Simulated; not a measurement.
# LaIrGe3 (I4mm): melt, quench and glass, part 4 of 4

What does a liquid and a glass of the formula of LaIrGe3 (I4mm) look like? Random packing, a short run at 2760 K, a quench and a relaxation.

DFT PBE, scalar-relativistic, plane waves, PAW.

### 15 The glass on a finer mesh

The input, input.yaml:

```yaml
crystal:
  lattice:
    - [6.9110805225, 0.0, 0.0]
    - [0.0, 6.9110805225, 0.0]
    - [0.0, 0.0, 6.9110805225]
  atoms:
    - { symbol: Ge, position: [0.5738399453, 0.0768575372, 0.6067108561] }
    - { symbol: Ge, position: [0.5321900156, 0.7544108504, 0.3671399582] }
    - { symbol: Ge, position: [0.4128514461, 0.4158491299, 0.6607624205] }
    - { symbol: Ge, position: [-0.0157032258, 0.4100500055, 0.1440155875] }
    - { symbol: Ge, position: [0.7431909523, 0.0524511389, 0.2297080139] }
    - { symbol: Ge, position: [0.1460729532, 0.1967234487, 0.8543171556] }
    - { symbol: Ge, position: [0.4862880006, 0.3664783762, 0.0835234414] }
    - { symbol: Ge, position: [0.9835110027, 0.4784895711, 0.5377841849] }
    - { symbol: Ge, position: [0.9213396653, 0.965515498, 0.6356631371] }
    - { symbol: Ir, position: [0.6666479268, 0.3857351603, 0.3991927293] }
    - { symbol: Ir, position: [0.2760040166, 0.5193855923, 0.3380381284] }
    - { symbol: Ir, position: [0.4862522905, 0.0215284494, 0.9615436648] }
    - { symbol: La, position: [0.1854670807, 0.0422555739, 0.3120564274] }
    - { symbol: La, position: [0.2285792827, 0.7218443239, 0.907348477] }
    - { symbol: La, position: [0.7272750991, 0.7063115229, 0.9367516753] }
basis:
  ecutwfc: 420
kpoints:
  mp_grid: { grid: [2, 2, 2] }
hamiltonian:
  xc: pbe
scf:
  occupations: { method: gaussian, width: 0.05 }
  n_extra_bands: 105
output:
  forces: true
  stress: true
  eigenvalues: true
  populations: true
  dos: { projected: true, de: 0.05 }
  bader: true
  write_density: true
  write_potential: true
  elf: true
  volumetric_format: npy
```

On the command line:

```console
$ dft run input.yaml --threads 8 --pin off --max-ram 14336MiB --backend cpu --events-out ev --progress --plain --runs-dir out
```

Output:

```text
Warning: RAYON_NUM_THREADS=8 ignored (pool sized by the plan → 8); use --threads N
La: projections on atomic orbitals take those of the free atom [Kr 4d10] 4f0 5s2 5p6 5d1 6s2, of charge +0.00 (hamiltonian.pseudopotentials.projection_atoms); the dataset's partial waves leave at most 1.9e-5 of an orbital's norm unspanned inside its sphere
scf.n_extra_bands = 105 over 105 filled bands (N_el = 210.0): the run solves 210 bands
Engine: dft, aarch64-unknown-linux-gnu
Pseudopotentials: kind: paw
Pseudopotential: Ge, paw, valence charge 14, recommended cutoff 420 eV (normal), Ge.paw
Pseudopotential: Ir, paw, valence charge 17, recommended cutoff 420 eV (normal), Ir.paw
Pseudopotential: La, paw, valence charge 11, recommended cutoff 420 eV (normal), La.paw
Functional definition: PBE
  parameter kappa = 0.804
  parameter beta = 0.06672455060314922
  exchange = pbe_x(kappa = kappa, mu = beta*pi^2/3)
  correlation = pbe_c(beta = beta)
Crystal: 15 atoms, lattice volume = 330.094 Å³
Basis set: ecut = 420 eV, 6451 PW (Γ), exchange–correlation on 96×96×96 points (8 copies of the dense FFT grid, shifted against one another)
Bands: 210, of which v1, the nominal top of the filled ones, is band 105 counted from 1 (104 counted from 0)
Symmetry: 1 space group operations
Space group: P1 (ITA 1), of the structure as read, at distance tolerance 6.9e-5 Å
k-points: 8
Non-local potential: Ge, projectors of the file, l = 0: 2, l = 1: 2, l = 2: 3, l = 3: 1
Non-local potential: Ir, projectors of the file, l = 0: 3, l = 1: 2, l = 2: 2, l = 3: 1
Non-local potential: La, projectors of the file, l = 0: 3, l = 1: 2, l = 2: 2, l = 3: 3
PAW form: soft (Blöchl's): semilocal exchange-correlation on the pseudo side does not see the compensation charge
PAW one-centre angular grid: Ge, 590 points (default); XC on 64 Gauss nodes
PAW one-centre angular grid: Ir, 590 points (default); XC on 64 Gauss nodes
PAW one-centre angular grid: La, 590 points (default); XC on 64 Gauss nodes
Initial density: superposition of atomic densities (neutral atoms: chi_scale 0, normalization atom), corrected by the library's trained network
Initial wavefunctions: pseudopotential atomic-orbital guess
Functional: x = pbe(κ = 0.804, μ = 0.2195149727645171), c = pbe(β = 0.06672455060314922)
SCF iter   1: F=—  HF=-93214.656853 eV  |F-HF|=—  |Δ(HF+E_count)|=         —  Δρ=5.33e-3  dr2=1.29e-1  ethr=1.77e-3  ⟨swp⟩=5.0  Hψ=6096  notcnv=0  defer=467
preconditioner: auto → LDOS  [metal: Δε(μ)=0.035 eV  Ē_g=23.440 eV  σ=0.050 eV  W_gap=0.38  n_scr=80 (ndim 8)  ℏωp=27.4 eV  f_vac=0.010  D(μ)=10.59/eV (n_scr^D=80)  β→1.0]
SCF iter   2: F=—  HF=-93214.648948 eV  |F-HF|=—  |Δ(HF+E_count)|=   7.91e-3  Δρ=2.79e-3  dr2=3.61e-2  ethr=6.16e-5  ⟨swp⟩=2.0  Hψ=2647  notcnv=0  defer=793
SCF iter   3: F=—  HF=-93214.643715 eV  |F-HF|=—  |Δ(HF+E_count)|=   5.23e-3  Δρ=1.20e-3  dr2=8.65e-3  ethr=1.72e-5  ⟨swp⟩=2.0  Hψ=1772  notcnv=0  defer=793
SCF iter   4: F=—  HF=-93214.642530 eV  |F-HF|=—  |Δ(HF+E_count)|=   1.19e-3  Δρ=3.18e-4  dr2=7.52e-4  ethr=4.12e-6  ⟨swp⟩=2.0  Hψ=1713  notcnv=0  defer=793
SCF iter   5: F=—  HF=-93214.642421 eV  |F-HF|=—  |Δ(HF+E_count)|=   1.09e-4  Δρ=1.15e-4  dr2=8.99e-5  ethr=3.58e-7  ⟨swp⟩=2.0  Hψ=1540  notcnv=0  defer=793
SCF iter   6: F=—  HF=-93214.642776 eV  |F-HF|=—  |Δ(HF+E_count)|=   3.56e-4  Δρ=3.91e-5  dr2=1.03e-5  ethr=4.28e-8  ⟨swp⟩=2.0  Hψ=1585  notcnv=0  defer=793
SCF iter   7: F=—  HF=-93214.642775 eV  |F-HF|=—  |Δ(HF+E_count)|=   7.98e-7  Δρ=1.51e-5  dr2=1.62e-6  ethr=4.92e-9  ⟨swp⟩=2.0  Hψ=1492  notcnv=0  defer=793
SCF iter   8: F=—  HF=-93214.642775 eV  |F-HF|=—  |Δ(HF+E_count)|=   1.10e-7  Δρ=5.88e-6  dr2=1.97e-7  ethr=7.72e-10  ⟨swp⟩=2.0  Hψ=1441  notcnv=0  defer=793
SCF iter   9: F=-93214.642775 eV  HF=-93214.642775 eV  |F-HF|=1.12e-8  |Δ(HF+E_count)|=   1.27e-8  Δρ=1.93e-6  dr2=1.98e-8  ethr=4.76e-11  ⟨swp⟩=17.1  Hψ=13747  notcnv=0
SCF 1 converged in 9 iterations: F = -93214.642775 eV  dr2 = 1.98e-8
SCF converged after 9 iterations
Free energy (F): -93214.642775 eV
Harris-Foulkes:  -93214.642775 eV  (|F-HF|=1.12e-8)
Internal energy: -93214.628915 eV  (E = F + TS)
E sigma→0 (E₀):  -93214.635845 eV
Entropy (-TS):   -0.013860 eV (-0.924 meV/atom)
Fermi energy:    12.376195 eV
--- Per-component energies (eV) ---
  E_band       = -1819.952484
  E_kinetic    = 3453.358570
  E_local      = -29462.002540  (includes V_loc(G=0)·N_el)
  E_nonlocal   = 4264.914433
  E_hartree    = 12766.872748
  E_xc         = -1904.205566
  E_vxc        = -1927.014738  (∫ρ·V_xc dr)
  E_paw        = -62089.170879  (= ΣΔE_a)
  E_vpaw       = -3682.961489  (= ΣTr[D̂ρ^β])
  E_aug_tail   = 0.003046  (compensation charges beyond the density's cutoff)
  E_ewald      = -20244.398726
  E_smearing   = -0.013860  (= −TS)
  E_closure    = -0.000000  (closes the sum)
  Σ components = -93214.642775   (vs F -93214.642775, Δ=0.00e0)
--- Forces (eV/Å), atoms counted from 1 ---
  atom   1  Ge     0.10555552    -0.48550819     0.52723400
  atom   2  Ge     0.67904926    -0.09587805     0.11316839
  atom   3  Ge    -0.20112530     0.23936029    -0.28060150
  atom   4  Ge    -0.30173743     0.31576314     0.08631136
  atom   5  Ge     0.02843680     0.09550200    -0.42041095
  atom   6  Ge    -0.04333608    -0.03319990    -0.19838598
  atom   7  Ge    -0.24678774    -0.25211593     0.38087076
  atom   8  Ge    -0.08830237     0.43376968     0.38333547
  atom   9  Ge     0.23163932    -0.16891108     0.40360191
  atom  10  Ir     0.78026754    -0.20485661    -0.01924599
  atom  11  Ir    -1.07864410     0.00013839    -0.30950641
  atom  12  Ir    -0.25959518     0.70576163     0.15879012
  atom  13  La     0.77979328     0.48940694     0.15307321
  atom  14  La    -0.60717714    -0.42325445    -0.66414902
  atom  15  La     0.22195781    -0.61592561    -0.31403752
  max |Σ_I F_I| component: 5.22e-5 eV/Å
--- Stress (GPa, compression-positive) ---
        3.920007      -0.832282      -0.136276
       -0.832282       0.056718      -0.816474
       -0.136276      -0.816474       1.149172
  P = ⅓ Tr σ = 1.7086 GPa (17.086 kbar)
--- Band table (eV; the first three rows and the last of 8) ---
  k-point 0: bands = ["-79.6520", "-79.4558", "-79.2477", "-36.6526", "-36.5753", "-36.5448", "-36.5057", "-36.3964", "-36.2927", "-36.2361", "-36.2059", "-36.0897", "-20.3003", "-20.1898", "-20.0264", "-12.3479", "-12.3344", "-12.3250", "-12.3068", "-12.2817", "-12.2730", "-12.2572", "-12.2545", "-12.2201", "-12.2169", "-12.2061", "-12.1983", "-12.1956", "-12.1826", "-12.1774", "-12.1688", "-12.1620", "-12.1542", "-12.1524", "-12.1464", "-12.1443", "-12.1304", "-12.1257", "-12.1218", "-12.1127", "-12.1047", "-12.0957", "-12.0904", "-12.0774", "-12.0739", "-12.0701", "-12.0685", "-12.0609", "-12.0463", "-12.0384", "-11.9027", "-11.8946", "-11.8697", "-11.8624", "-11.8490", "-11.8152", "-11.8094", "-11.7806", "-11.7634", "-11.7544", "-4.7942", "-4.4080", "-4.1873", "-4.1317", "-4.0849", "-3.9767", "-3.8895", "-3.7562", "-3.3381", "0.7092", "2.5497", "3.0052", "3.4095", "3.5200", "4.3769", "4.3895", "4.9263", "5.7730", "7.3637", "7.6523", "7.9263", "7.9842", "8.1912", "8.3949", "8.4907", "8.9064", "8.9868", "9.1391", "9.3500", "9.4969", "9.6986", "9.7749", "9.9011", "10.0537", "10.1410", "10.3578", "10.4232", "10.6461", "10.7958", "10.8643", "10.9533", "11.2599", "11.5308", "11.7845", "12.0808", "12.7257", "13.2222", "13.2575", "13.3259", "13.6025", "13.8988", "14.0154", "14.1224", "14.2177", "14.3106", "14.3560", "14.4065", "14.4399", "14.4545", "14.4698", "14.5073", "14.5627", "14.5663", "14.6529", "14.6643", "14.7286", "14.7456", "14.7721", "14.7974", "14.8307", "14.8944", "14.9484", "15.0130", "15.1344", "15.1565", "15.4238", "15.5439", "15.6938", "15.8911", "15.9475", "15.9907", "16.2508", "16.3966", "16.6093", "16.7093", "16.8889", "17.0922", "17.3024", "17.5056", "17.6968", "17.7149", "17.9421", "18.2544", "18.3948", "18.4556", "18.8339", "19.0621", "19.2965", "19.5097", "19.7272", "20.0513", "20.2021", "20.4925", "20.6048", "21.0100", "21.2702", "21.3401", "21.4409", "21.7299", "21.8743", "22.1583", "22.4092", "22.5703", "22.9164", "22.9800", "23.3318", "23.5393", "23.9594", "24.1443", "24.1739", "24.5532", "24.8963", "25.0183", "25.1560", "25.2748", "25.6441", "25.7192", "25.7810", "26.0508", "26.2665", "26.7124", "26.8070", "27.0394", "27.4336", "27.6121", "27.9167", "28.0300", "28.4069", "28.5374", "28.5626", "28.9414", "29.0653", "29.2303", "29.3284", "29.4469", "29.6254", "29.7890", "29.9108", "30.0333", "30.3710"]
[... 3 lines left out ...]
--- Löwdin populations: 15 sites ---
  site symbol       q [e]
     0     Ge     14.0841
     1     Ge     14.1489
     2     Ge     14.0852
     3     Ge     14.1315
     4     Ge     14.0287
     5     Ge     14.0723
     6     Ge     14.1034
     7     Ge     14.0996
     8     Ge     14.1108
     9     Ir     16.6387
    10     Ir     16.6819
    11     Ir     16.6797
    12     La     10.7563
    13     La     10.8775
    14     La     10.8817
  spilling = 0.002952 (of n_electrons = 210.000000)
--- Bader charges: 15 sites ---
  site symbol  charge [e]  shift [e]
     0     Ge      0.0126     0.0007
     1     Ge     -0.0646     0.0002
     2     Ge     -0.0199     0.0009
     3     Ge     -0.2226     0.0005
     4     Ge     -0.0086     0.0008
     5     Ge     -0.1709     0.0000
     6     Ge      0.1155     0.0013
     7     Ge      0.1275     0.0007
     8     Ge     -0.5164     0.0001
     9     Ir     -0.8078     0.0020
    10     Ir     -1.1360     0.0019
    11     Ir     -1.1606     0.0014
    12     La      1.4038     0.0000
    13     La      1.2263     0.0000
    14     La      1.2218     0.0000
  estimated error of the sums over rays = 7.6e-4 e
```

It took 28 s on 8 threads of Arm Neoverse V1, shared host; peak memory 2.3 GiB.

This gives: volume 22.006 Å³/atom, pressure 1.71 GPa, metallic.

Counts of states by energy window, in eV from the Fermi level:

| from | to | total | La 4f | Ge 4p | Ir 5d | La 5d | Ge 4s |
| --- | --- | --- | --- | --- | --- | --- | --- |
| -7 | -6 | 2.00 | 0.01 | 0.39 | 0.21 | 0.13 | 1.15 |
| -6 | -5 | 1.61 | 0.01 | 0.89 | 0.31 | 0.06 | 0.10 |
| -5 | -4 | 7.41 | 0.03 | 3.26 | 2.85 | 0.40 | 0.33 |
| -4 | -3 | 11.69 | 0.07 | 4.11 | 5.71 | 0.88 | 0.37 |
| -3 | -2 | 13.86 | 0.14 | 3.64 | 7.77 | 1.26 | 0.43 |
| -2 | -1 | 10.18 | 0.17 | 3.64 | 3.80 | 1.44 | 0.52 |
| -1 | 0 | 8.75 | 0.30 | 3.61 | 2.11 | 1.60 | 0.54 |
| 0 | 1 | 9.24 | 0.77 | 3.36 | 1.41 | 2.43 | 0.63 |
| 1 | 2 | 14.70 | 6.34 | 2.89 | 1.01 | 3.04 | 0.64 |
| 2 | 3 | 40.01 | 31.06 | 2.95 | 1.01 | 3.28 | 0.78 |
| 3 | 4 | 12.26 | 2.10 | 3.50 | 0.69 | 4.25 | 0.63 |
| 4 | 5 | 10.17 | 0.45 | 3.70 | 0.54 | 3.62 | 0.54 |
| 5 | 6 | 10.34 | 0.22 | 4.74 | 0.45 | 2.51 | 0.45 |

Below -7 eV the file holds 12.1 more states, down to its end at -10 eV.

The projection uses the shells of the potentials' files: it has no valence p orbitals on Ir, so such weight is missing from the shares.

Density in a lattice plane of the grid's cell (edges 6.91 and 6.91 Å, at 0.042 of the third edge), which holds Ge and Ir and La.

Values in e/Å³, 12 rows by 12 columns:
```
 0.11  0.22  0.29  0.27  0.55  4.80  8.00  2.68  0.28  0.08  0.05  0.06
 0.19  0.29  0.32  0.23  0.26  0.75  1.32  0.55  0.18  0.09  0.09  0.13
 0.35  0.27  0.19  0.12  0.12  0.23  0.44  0.48  0.27  0.18  0.26  0.41
 0.82  0.25  0.11  0.07  0.08  0.24  1.35  5.68  0.81  0.37  0.70  3.24
 0.70  0.23  0.09  0.05  0.08  0.27  2.78 18.68  1.27  0.36  0.59  2.00
 0.31  0.25  0.26  0.18  0.11  0.19  0.50  0.87  0.38  0.20  0.23  0.35
 0.21  0.80  1.43  1.20  0.33  0.12  0.16  0.22  0.22  0.21  0.18  0.16
 0.27  1.49  1.44  1.65  0.69  0.10  0.09  0.18  0.51  1.17  0.46  0.19
 0.25  1.25  1.62  1.60  0.54  0.11  0.11  0.27  3.53 32.75  1.72  0.27
 0.12  0.32  0.74  0.57  0.24  0.20  0.24  0.34  1.41  6.87  0.91  0.22
 0.07  0.09  0.13  0.16  0.30  0.91  1.52  0.68  0.42  0.38  0.22  0.10
 0.07  0.12  0.16  0.20  0.59  5.28  8.36  2.83  0.34  0.12  0.07  0.05
```
Columns run along the first of these edges and rows up along the second, over one cell in 12 and 12 even steps from the bottom left corner. Atoms in the plane (fractional): Ge at (0.74, 0.23), Ir at (0.49, 0.96), La at (0.19, 0.31).

ELF in the same plane.

Values, 12 rows by 12 columns:
```
0.36 0.52 0.53 0.49 0.27 0.63 0.62 0.55 0.29 0.19 0.08 0.14
0.48 0.51 0.47 0.47 0.31 0.30 0.40 0.30 0.26 0.17 0.25 0.36
0.45 0.54 0.43 0.31 0.25 0.37 0.49 0.45 0.45 0.48 0.42 0.36
0.37 0.52 0.31 0.15 0.21 0.46 0.32 0.14 0.39 0.66 0.38 0.19
0.46 0.57 0.17 0.07 0.25 0.50 0.23 0.03 0.31 0.58 0.40 0.28
0.60 0.30 0.29 0.25 0.14 0.51 0.44 0.34 0.35 0.32 0.39 0.52
0.21 0.73 0.80 0.85 0.44 0.18 0.41 0.39 0.33 0.30 0.33 0.33
0.23 0.81 0.07 0.55 0.72 0.07 0.15 0.28 0.30 0.31 0.47 0.39
0.21 0.82 0.48 0.75 0.61 0.10 0.22 0.33 0.17 0.02 0.34 0.60
0.14 0.40 0.73 0.61 0.23 0.31 0.34 0.46 0.30 0.11 0.43 0.65
0.14 0.10 0.12 0.20 0.36 0.38 0.43 0.34 0.50 0.45 0.54 0.42
0.20 0.42 0.49 0.41 0.32 0.66 0.60 0.53 0.33 0.36 0.20 0.11
```
Columns run along the first of these edges and rows up along the second, over one cell in 12 and 12 even steps from the bottom left corner. Atoms in the plane (fractional): Ge at (0.74, 0.23), Ir at (0.49, 0.96), La at (0.19, 0.31).

Both are smooth fields of the valence electrons: close to the nuclei they are not physical.

Maxima of ELF outside the ion cores: 0.76 beside Ge, off the lines to its neighbours, 1.3 Å from Ge; 0.69 on the Ge–Ge line, 1.3 Å from Ge; 0.64 on the Ge–La line, 1.2 Å from Ge.

### 16 Results

The summary covers parts 1 to 4.

| quantity | value |
| --- | --- |
| liquid: length | 240 steps of 3 fs |
| liquid: temperature, first and last step | 2576 and 3704 K |
| liquid: temperature, second half | mean 2752 K, from 1129 to 4245 K |
| liquid: potential energy, second half | +223 meV/atom from this run's first step |
| quench: length | 240 steps of 3 fs |
| quench: temperature, first and last step | 2576 and 409 K |
| quench: temperature, second half | mean 937 K, from 348 to 1895 K |
| quench: potential energy, second half | -235 meV/atom from this run's first step |
| glass over crystal | +484 meV/atom |
| volume of glass over crystal | 1.080 |
| gap on the mesh, glass and crystal | none (metal), none (metal) |

What this shows: Liquid: Against a set 2760 K the second half averages 2752 K with a spread of 586 K (in equilibrium 15 atoms would scatter by about 582 K, over a far longer run). The bonding pattern changes, first at 168.0 fs: Ge4–Ge8 forms. No element travels much more than 1 Å, so the liquid hasn't yet diffused. Quench: The set-point goes from 2760 to 300 K in 720 fs, and the last tenth of the run averages 514 K. Such a rate, of order 10^16 K/s, is far beyond any furnace or quench, and the atoms lag the set-point. Bonds change: the first event comes at 210.0 fs (Ge1–Ge5 forms). The glass lies 484 meV/atom above the crystal at +8.0 % in volume. It was relaxed at the zone centre and read on a 2×2×2 mesh, where it is no exact minimum (largest force component 1.08 eV/Å), and it is one small sample. The runs last under a picosecond at the zone centre alone, so the structures keep a memory of the random packing. Spin–orbit coupling is left out.
